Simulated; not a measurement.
# Ti6O: altered inputs and their outcomes

Aim, for Ti6O: alter the input in ways that users do by mistake, and trace each outcome to its cause.

Computed with an electronic-structure code (DFT PBE, scalar-relativistic, plane waves, PAW for the base; runs at other levels say so in their headings and inputs, unless a step's input says otherwise).

2 further runs of the same task are left out: 1 for a broken database entry, 1 set aside as unsound or not needed. Runs told in other sessions of the task aren't counted.

### Step 1. Starting point

The structure is trigonal, space group P-31m (No. 162). The conventional cell has a = 5.130 Å, b = 5.130 Å, c = 4.740 Å, α = 90.00°, β = 90.00°, γ = 120.00°. Ti (site symmetry m) is surrounded by 1 O at 2.08 Å. O (site symmetry -3m) has 6 Ti at 2.08 Å in its first shell of neighbours.

Coordinates:

```cif
data_structure
_symmetry_space_group_name_H-M 'P-31m'
_symmetry_Int_Tables_number 162
_cell_length_a 5.1300
_cell_length_b 5.1300
_cell_length_c 4.7400
_cell_angle_alpha 90.000
_cell_angle_beta 90.000
_cell_angle_gamma 120.000
_cell_volume 108.03
loop_
_atom_site_label
_atom_site_type_symbol
_atom_site_symmetry_multiplicity
_atom_site_Wyckoff_symbol
_atom_site_fract_x
_atom_site_fract_y
_atom_site_fract_z
_atom_site_occupancy
Ti1 Ti 6 k 0.33300 0.00000 0.25000 1
O1 O 1 a 0.00000 0.00000 0.00000 1
```

The structure comes from the Crystallography Open Database; it is used as listed.

### Step 2. The base run, which the others are set against

File input.yaml:

```yaml
crystal:
  lattice:
    - [5.1299998608, 0.0, 0.0]
    - [-2.5649999304, 4.4427102009, 0.0]
    - [0.0, 0.0, 4.74]
  atoms:
    - { symbol: Ti, position: [0.333, 0.0, 0.25] }
    - { symbol: Ti, position: [0.0, 0.333, 0.25] }
    - { symbol: Ti, position: [0.667, 0.667, 0.25] }
    - { symbol: Ti, position: [0.0, 0.667, 0.75] }
    - { symbol: Ti, position: [0.667, 0.0, 0.75] }
    - { symbol: Ti, position: [0.333, 0.333, 0.75] }
    - { symbol: O, position: [0.0, 0.0, 0.0] }
basis:
  ecutwfc: 420
kpoints:
  mp_grid: { grid: [12, 12, 8] }
hamiltonian:
  xc: pbe
scf:
  occupations: { method: gaussian, width: 0.1 }
output:
  forces: true
  stress: true
  eigenvalues: true
  populations: true
  write_density: true
  write_potential: true
  elf: true
  volumetric_format: npy
```

Its results, from an earlier run: -2224.0787 eV/atom at zero smearing, pressure -0.23 GPa, largest force 0.486 eV/Å, no gap on the mesh, in 7 SCF cycles and 50 s.

Besides its fault, a trial may differ from the base in small things (no populations, a cap on cycles, a coarser mesh, a wider smearing) that keep it short.

### Step 3. Trial 1: an altered input

input.yaml: that of step 2 with these lines changed.

```diff
@@ -20,3 +20,3 @@
 scf:
-  occupations: { method: gaussian, width: 0.1 }
+  occupations: { method: fixed }
 output:
@@ -25,6 +25 @@
   eigenvalues: true
-  populations: true
-  write_density: true
-  write_potential: true
-  elf: true
-  volumetric_format: npy
```

On the command line:

```bash
$ dft run input.yaml --threads 2 --pin off --max-ram 5120MiB --backend cpu --events-out ev --progress --plain --runs-dir out
```

Standard output, shortened:

```text
Warning: RAYON_NUM_THREADS=2 ignored (pool sized by the plan → 2); use --threads N
[...]
Pseudopotentials: kind: paw
Pseudopotential: Ti, paw, valence charge 12, recommended cutoff 420 eV (normal), Ti.paw
Pseudopotential: O, paw, valence charge 6, recommended cutoff 420 eV (normal), O.paw
Functional definition: PBE
[...]
Crystal: 7 atoms, lattice volume = 108.030 Å³
Basis set: ecut = 420 eV, 2097 PW (Γ), exchange–correlation on 72×72×64 points (8 copies of the dense FFT grid, shifted against one another)
Bands: 47, of which v1, the nominal top of the filled ones, is band 39 counted from 1 (38 counted from 0)
Symmetry: 12 space group operations
Space group: P-31m (ITA 162), of the structure as read, at distance tolerance 4.8e-5 Å
k-points: 131 of 1152
[...]
SCF iter   1: F=—  HF=-15568.456698 eV  |F-HF|=—  |Δ(HF+E_count)|=         —  Δρ=6.72e-3  dr2=3.47e-2  ethr=1.77e-3  ⟨swp⟩=4.9  Hψ=22699  notcnv=2  defer=537
[...]
SCF iter   7: F=-15568.449912 eV  HF=-15568.449912 eV  |F-HF|=1.41e-8  |Δ(HF+E_count)|=   1.42e-7  Δρ=7.38e-6  dr2=5.74e-8  ethr=1.28e-10  ⟨swp⟩=10.1  Hψ=25629  notcnv=0
WARN: a fill by count may have filled part of one level: at k-index 1 the highest filled band, 13.692912 eV, and the lowest empty band, 13.692912 eV, stand 1.421e-14 eV apart, within the solve's uncertainty, 3.162e-4 eV. If they are one level, whatever splits it, however little, can move [...]
SCF converged after 7 iterations
Free energy (F): -15568.449912 eV
[...]
E sigma→0 (E₀):  -15568.449912 eV
Fermi energy:    13.821910 eV
[...]
--- Forces (eV/Å), atoms counted from 1 ---
  atom   1  Ti    -0.04342514    -0.00000000     0.45764042
  atom   2  Ti     0.02171257    -0.03760728     0.45764042
  atom   3  Ti     0.02171257     0.03760728     0.45764042
  atom   4  Ti    -0.02171257     0.03760728    -0.45764042
  atom   5  Ti     0.04342514     0.00000000    -0.45764042
  atom   6  Ti    -0.02171257    -0.03760728    -0.45764042
  atom   7  O     -0.00000000     0.00000000     0.00000000
[...]
--- Stress (GPa, compression-positive) ---
        0.246557      -0.000000      -0.000000
       -0.000000       0.246557      -0.000000
        0.000000      -0.000000      -0.906871
  P = ⅓ Tr σ = -0.1379 GPa (-1.379 kbar)
--- Band table (eV; the first three rows and the last of 131) ---
[...]
```

Run time: 55 s. Hardware: 2 threads of Intel Xeon at 2.50GHz (Skylake/Cascade Lake), shared host; peak memory 0.74 GiB.

What went wrong: The run ends without an error, yet its numbers are not those of the crystal and state that were meant. The fault is fixed occupations on a metal. Bands cross the Fermi level, so no fixed count of filled bands holds at every k-point. It gives an energy at zero smearing 14.5 meV per atom above the sound run's, a pressure of -0.1 GPa against -0.2 and a largest force of 0.46 eV/Å against 0.49. The cure is a smearing.

### Step 4. Trial 2

File input.yaml:

```yaml
crystal:
  lattice:
    - [5.1299998608, 0.0, 0.0]
    - [-2.5649999304, 4.4427102009, 0.0]
    - [0.0, 0.0, 4.74]
  atoms:
    - { symbol: Ti, position: [0.333, 0.0, 0.25] }
    - { symbol: Ti, position: [0.0, 0.333, 0.25] }
    - { symbol: Ti, position: [0.667, 0.667, 0.25] }
    - { symbol: Ti, position: [0.0, 0.667, 0.75] }
    - { symbol: Ti, position: [0.0, 0.0, 0.0] }
    - { symbol: Ti, position: [0.333, 0.333, 0.75] }
    - { symbol: O, position: [0.667, 0.0, 0.75] }
basis:
  ecutwfc: 420
kpoints:
  mp_grid: { grid: [12, 12, 8] }
hamiltonian:
  xc: pbe
scf:
  occupations: { method: gaussian, width: 0.1 }
  max_iter: 58
output:
  forces: true
  stress: true
  eigenvalues: true
```

On the command line:

```bash
$ dft run input.yaml --threads 2 --pin off --max-ram 5120MiB --backend cpu --events-out ev --progress --plain --runs-dir out
```

Standard output:

```text
Warning: RAYON_NUM_THREADS=2 ignored (pool sized by the plan → 2); use --threads N
Engine: dft, x86_64-unknown-linux-gnu
Pseudopotentials: kind: paw
Pseudopotential: Ti, paw, valence charge 12, recommended cutoff 420 eV (normal), Ti.paw
Pseudopotential: O, paw, valence charge 6, recommended cutoff 420 eV (normal), O.paw
Functional definition: PBE
  parameter kappa = 0.804
  parameter beta = 0.06672455060314922
  exchange = pbe_x(kappa = kappa, mu = beta*pi^2/3)
  correlation = pbe_c(beta = beta)
Crystal: 7 atoms, lattice volume = 108.030 Å³
Basis set: ecut = 420 eV, 2097 PW (Γ), exchange–correlation on 72×72×64 points (8 copies of the dense FFT grid, shifted against one another)
Bands: 47, of which v1, the nominal top of the filled ones, is band 39 counted from 1 (38 counted from 0)
Symmetry: 2 space group operations
Space group: Cm (ITA 8), of the structure as read, at distance tolerance 4.8e-5 Å
k-points: 320 of 1152 (time reversal used)
Non-local potential: Ti, projectors of the file, l = 0: 3, l = 1: 2, l = 2: 3, l = 3: 1
Non-local potential: O, projectors of the file, l = 0: 2, l = 1: 2, l = 2: 1
PAW form: soft (Blöchl's): semilocal exchange-correlation on the pseudo side does not see the compensation charge
PAW one-centre angular grid: Ti, 590 points (default); XC on 64 Gauss nodes
PAW one-centre angular grid: O, 110 points (default); XC on 64 Gauss nodes
Initial density: superposition of atomic densities (neutral atoms: chi_scale 0, normalization atom), corrected by the library's trained network
Initial wavefunctions: pseudopotential atomic-orbital guess
Functional: x = pbe(κ = 0.804, μ = 0.2195149727645171), c = pbe(β = 0.06672455060314922)
SCF iter   1: F=—  HF=-15557.483753 eV  |F-HF|=—  |Δ(HF+E_count)|=         —  Δρ=2.13e-2  dr2=7.11e-1  ethr=1.77e-3  ⟨swp⟩=7.1  Hψ=63544  notcnv=0
preconditioner: auto → Kerker (q_TF=auto, 2.584 Å⁻¹)  [metal: Δε(μ)=0.002 eV  Ē_g=4.026 eV  σ=0.100 eV  W_gap=0.01  n_scr=26 (ndim 8)  ℏωp=19.6 eV  f_vac=0.000  D(μ)=9.91/eV (n_scr^D=132)]
SCF iter   2: F=—  HF=-15557.410344 eV  |F-HF|=—  |Δ(HF+E_count)|=   7.34e-2  Δρ=9.34e-3  dr2=1.24e-1  ethr=9.11e-4  ⟨swp⟩=2.0  Hψ=19780  notcnv=0  defer=435
SCF iter   3: F=—  HF=-15557.391303 eV  |F-HF|=—  |Δ(HF+E_count)|=   1.90e-2  Δρ=3.27e-3  dr2=1.93e-2  ethr=1.60e-4  ⟨swp⟩=2.0  Hψ=20391  notcnv=0  defer=435
SCF iter   4: F=—  HF=-15557.389073 eV  |F-HF|=—  |Δ(HF+E_count)|=   2.23e-3  Δρ=1.12e-3  dr2=2.32e-3  ethr=2.48e-5  ⟨swp⟩=2.0  Hψ=18921  notcnv=0  defer=435
SCF iter   5: F=—  HF=-15557.388735 eV  |F-HF|=—  |Δ(HF+E_count)|=   3.38e-4  Δρ=3.75e-4  dr2=2.19e-4  ethr=2.98e-6  ⟨swp⟩=2.0  Hψ=18881  notcnv=0  defer=435
SCF iter   6: F=—  HF=-15557.388706 eV  |F-HF|=—  |Δ(HF+E_count)|=   2.94e-5  Δρ=1.29e-4  dr2=2.65e-5  ethr=2.80e-7  ⟨swp⟩=2.0  Hψ=19291  notcnv=0  defer=435
SCF iter   7: F=—  HF=-15557.388896 eV  |F-HF|=—  |Δ(HF+E_count)|=   1.90e-4  Δρ=4.57e-5  dr2=2.68e-6  ethr=3.40e-8  ⟨swp⟩=2.0  Hψ=19238  notcnv=0  defer=451
SCF iter   8: F=—  HF=-15557.388895 eV  |F-HF|=—  |Δ(HF+E_count)|=   1.43e-7  Δρ=1.42e-5  dr2=2.17e-7  ethr=3.44e-9  ⟨swp⟩=2.0  Hψ=19521  notcnv=0  defer=451
SCF iter   9: F=-15557.388895 eV  HF=-15557.388895 eV  |F-HF|=3.54e-9  |Δ(HF+E_count)|=   2.42e-8  Δρ=3.30e-6  dr2=9.74e-9  ethr=1.28e-10  ⟨swp⟩=10.6  Hψ=55061  notcnv=0
SCF 1 converged in 9 iterations: F = -15557.388895 eV  dr2 = 9.74e-9
SCF converged after 9 iterations
Free energy (F): -15557.388895 eV
Harris-Foulkes:  -15557.388895 eV  (|F-HF|=3.54e-9)
Internal energy: -15557.337596 eV  (E = F + TS)
E sigma→0 (E₀):  -15557.363246 eV
Entropy (-TS):   -0.051299 eV (-7.328 meV/atom)
Fermi energy:    13.254197 eV
--- Per-component energies (eV) ---
  E_band       = -914.976347
  E_kinetic    = 1839.277102
  E_local      = -5853.538282  (includes V_loc(G=0)·N_el)
  E_nonlocal   = 114.516197
  E_hartree    = 2449.095184
  E_xc         = -662.531161
  E_vxc        = -831.342896  (∫ρ·V_xc dr)
  E_paw        = -6456.385481  (= ΣΔE_a)
  E_vpaw       = -1082.086328  (= ΣTr[D̂ρ^β])
  E_aug_tail   = 0.002929  (compensation charges beyond the density's cutoff)
  E_ewald      = -6987.774085
  E_smearing   = -0.051299  (= −TS)
  E_closure    = 0.000000  (closes the sum)
  Σ components = -15557.388895   (vs F -15557.388895, Δ=0.00e0)
--- Forces (eV/Å), atoms counted from 1 ---
  atom   1  Ti     2.77715716     0.00000000     0.86932212
  atom   2  Ti    -2.15365560     2.21874159     2.59702349
  atom   3  Ti    -2.15365560    -2.21874159     2.59702349
  atom   4  Ti     2.28676118    -2.75204815    -1.87363873
  atom   5  Ti    -2.88872347     0.00000000    -1.99201365
  atom   6  Ti     2.28676118     2.75204815    -1.87363873
  atom   7  O     -0.15452687     0.00000000    -0.32405174
  max |Σ_I F_I| component: 1.18e-4 eV/Å
--- Stress (GPa, compression-positive) ---
        9.042631       0.000000      -7.805360
        0.000000      13.915310       0.000000
       -7.805359       0.000000      12.387027
  P = ⅓ Tr σ = 11.7817 GPa (117.817 kbar)
--- Band table (eV; the first three rows and the last of 320) ---
  k-point 0: bands = ["-43.7140", "-43.4159", "-43.3186", "-43.3178", "-43.2901", "-41.7975", "-20.9283", "-20.8818", "-20.6754", "-19.9226", "-19.8610", "-19.7776", "-19.7225", "-19.7022", "-19.6797", "-19.6343", "-19.5972", "-19.5418", "-19.4789", "-19.4557", "-19.4373", "-17.7951", "-17.3338", "-17.3265", "-4.3251", "8.2773", "8.9966", "9.0929", "9.4072", "10.5252", "10.9621", "11.5296", "11.8406", "11.8688", "12.1054", "12.4852", "12.5466", "12.7987", "13.4889", "13.5698", "13.7590", "13.9669", "13.9687", "14.1641", "14.2983", "14.6665", "14.6767"]
  k-point 1: bands = ["-43.7096", "-43.4170", "-43.3230", "-43.3177", "-43.2901", "-41.7964", "-20.9430", "-20.8952", "-20.6766", "-19.9069", "-19.8567", "-19.7673", "-19.7283", "-19.7022", "-19.6857", "-19.6162", "-19.5815", "-19.5352", "-19.4785", "-19.4698", "-19.4366", "-17.7959", "-17.3430", "-17.3351", "-4.3216", "8.2829", "9.0343", "9.1178", "9.4425", "10.5674", "11.0032", "11.5103", "11.8609", "11.9101", "12.1515", "12.5177", "12.5857", "12.8147", "13.3864", "13.5349", "13.7186", "13.8654", "13.9556", "14.0880", "14.2629", "14.6571", "14.7341"]
  k-point 2: bands = ["-43.6983", "-43.4205", "-43.3336", "-43.3175", "-43.2903", "-41.7936", "-20.9765", "-20.9258", "-20.6796", "-19.8687", "-19.8596", "-19.7525", "-19.7429", "-19.6785", "-19.6649", "-19.6061", "-19.5525", "-19.5109", "-19.5061", "-19.4770", "-19.4365", "-17.7978", "-17.3657", "-17.3564", "-4.3134", "8.2843", "9.1064", "9.1806", "9.6124", "10.6707", "11.1084", "11.4205", "11.9193", "11.9692", "12.2604", "12.5688", "12.6930", "12.8785", "13.1637", "13.4093", "13.6806", "13.7853", "13.8356", "13.8987", "14.1816", "14.5691", "14.7908"]
  k-point 319: bands = ["-43.6775", "-43.4283", "-43.3503", "-43.3179", "-43.2897", "-41.7908", "-20.9216", "-20.8876", "-20.6621", "-19.8793", "-19.8328", "-19.7995", "-19.7885", "-19.6921", "-19.6346", "-19.6198", "-19.5726", "-19.5701", "-19.4949", "-19.4755", "-19.4616", "-17.7929", "-17.3420", "-17.3300", "-4.2959", "8.5845", "9.0193", "9.0950", "10.0763", "10.3360", "10.6325", "11.0106", "11.5721", "11.9460", "12.0967", "12.6295", "12.8386", "12.8744", "13.2494", "13.3121", "13.4234", "13.7113", "14.0035", "14.4315", "14.4324", "14.9002", "14.9268"]
```

Wall time 2.8 min (2 threads of Intel Xeon at 2.50GHz (Skylake/Cascade Lake), shared host); peak memory 1.3 GiB.

Cause: The run ends without an error, yet its numbers are not those of the crystal and state that were meant. The fault is two atoms' positions swapped. Two unlike atoms sit on each other's sites. It gives an energy at zero smearing 1.60 eV per atom above the sound run's, a pressure of 11.8 GPa against -0.2 and a largest force of 4.04 eV/Å against 0.49. Remedy: the atoms on their own sites.

### Step 5. Trial 3

input.yaml: that of step 2 with these lines changed.

```diff
@@ -14,3 +14,3 @@
 basis:
-  ecutwfc: 420
+  ecutwfc: 110
 kpoints:
@@ -21,2 +21,3 @@
   occupations: { method: gaussian, width: 0.1 }
+  max_iter: 89
 output:
@@ -25,6 +26 @@
   eigenvalues: true
-  populations: true
-  write_density: true
-  write_potential: true
-  elf: true
-  volumetric_format: npy
```

On the command line:

```bash
$ dft run input.yaml --threads 2 --pin off --max-ram 5120MiB --backend cpu --events-out ev --progress --plain --runs-dir out
```

Standard output, shortened:

```text
Warning: basis.ecutwfc = 110 eV is below the records' recommended 420 eV, and the density's cutoff is lower with it unless basis.ecutrho_ratio is high enough to keep the records' density cutoff: compare with a run at a higher cutoff
Warning: RAYON_NUM_THREADS=2 ignored (pool sized by the plan → 2); use --threads N
[...]
Pseudopotentials: kind: paw
Pseudopotential: Ti, paw, valence charge 12, recommended cutoff 420 eV (normal), Ti.paw
Pseudopotential: O, paw, valence charge 6, recommended cutoff 420 eV (normal), O.paw
Functional definition: PBE
[...]
Crystal: 7 atoms, lattice volume = 108.030 Å³
Basis set: ecut = 110 eV, 279 PW (Γ), exchange–correlation on 36×36×36 points (8 copies of the dense FFT grid, shifted against one another)
Bands: 47, of which v1, the nominal top of the filled ones, is band 39 counted from 1 (38 counted from 0)
Symmetry: 12 space group operations
Space group: P-31m (ITA 162), of the structure as read, at distance tolerance 4.8e-5 Å
k-points: 131 of 1152
[...]
SCF iter   1: F=—  HF=-15240.456656 eV  |F-HF|=—  |Δ(HF+E_count)|=         —  Δρ=4.86e-1  dr2=1.66e2  ethr=1.77e-3  ⟨swp⟩=6.8  Hψ=24892  notcnv=0
[...]
SCF iter   9: F=-15125.871363 eV  HF=-15125.871363 eV  |F-HF|=1.20e-9  |Δ(HF+E_count)|=   6.52e-9  Δρ=1.77e-6  dr2=3.88e-9  ethr=1.28e-10  ⟨swp⟩=3.0  Hψ=13837  notcnv=0
[...]
SCF converged after 9 iterations
Free energy (F): -15125.871363 eV
[...]
E sigma→0 (E₀):  -15125.852033 eV
Entropy (-TS):   -0.038660 eV (-5.523 meV/atom)
Fermi energy:    15.334588 eV
[...]
--- Forces (eV/Å), atoms counted from 1 ---
  atom   1  Ti     1.05699334    -0.00000000     1.30000979
  atom   2  Ti    -0.52849667     0.91538309     1.30000979
  atom   3  Ti    -0.52849667    -0.91538309     1.30000979
  atom   4  Ti     0.52849667    -0.91538309    -1.30000979
  atom   5  Ti    -1.05699334     0.00000000    -1.30000979
  atom   6  Ti     0.52849667     0.91538309    -1.30000979
  atom   7  O      0.00000000     0.00000000     0.00000000
[...]
--- Stress (GPa, compression-positive) ---
      -53.534234       0.000000       0.000000
        0.000000     -53.534234       0.000000
        0.000000       0.000000     -45.663170
  P = ⅓ Tr σ = -50.9105 GPa (-509.105 kbar)
--- Band table (eV; the first three rows and the last of 131) ---
[...]
```

It took 13 s on 2 threads of Intel Xeon at 2.50GHz (Skylake/Cascade Lake), shared host; peak memory 0.42 GiB.

**Diagnosis.** The run finishes without an error. The fault is a cutoff far under the potentials' need. The plane waves can't represent the pseudo-wavefunctions. It gives an energy at zero smearing 63.24 eV per atom above the sound run's, a pressure of -50.9 GPa against -0.2 and a largest force of 1.68 eV/Å against 0.49. The cure is the recommended cutoff.

(Continued in part 2 of 2.)
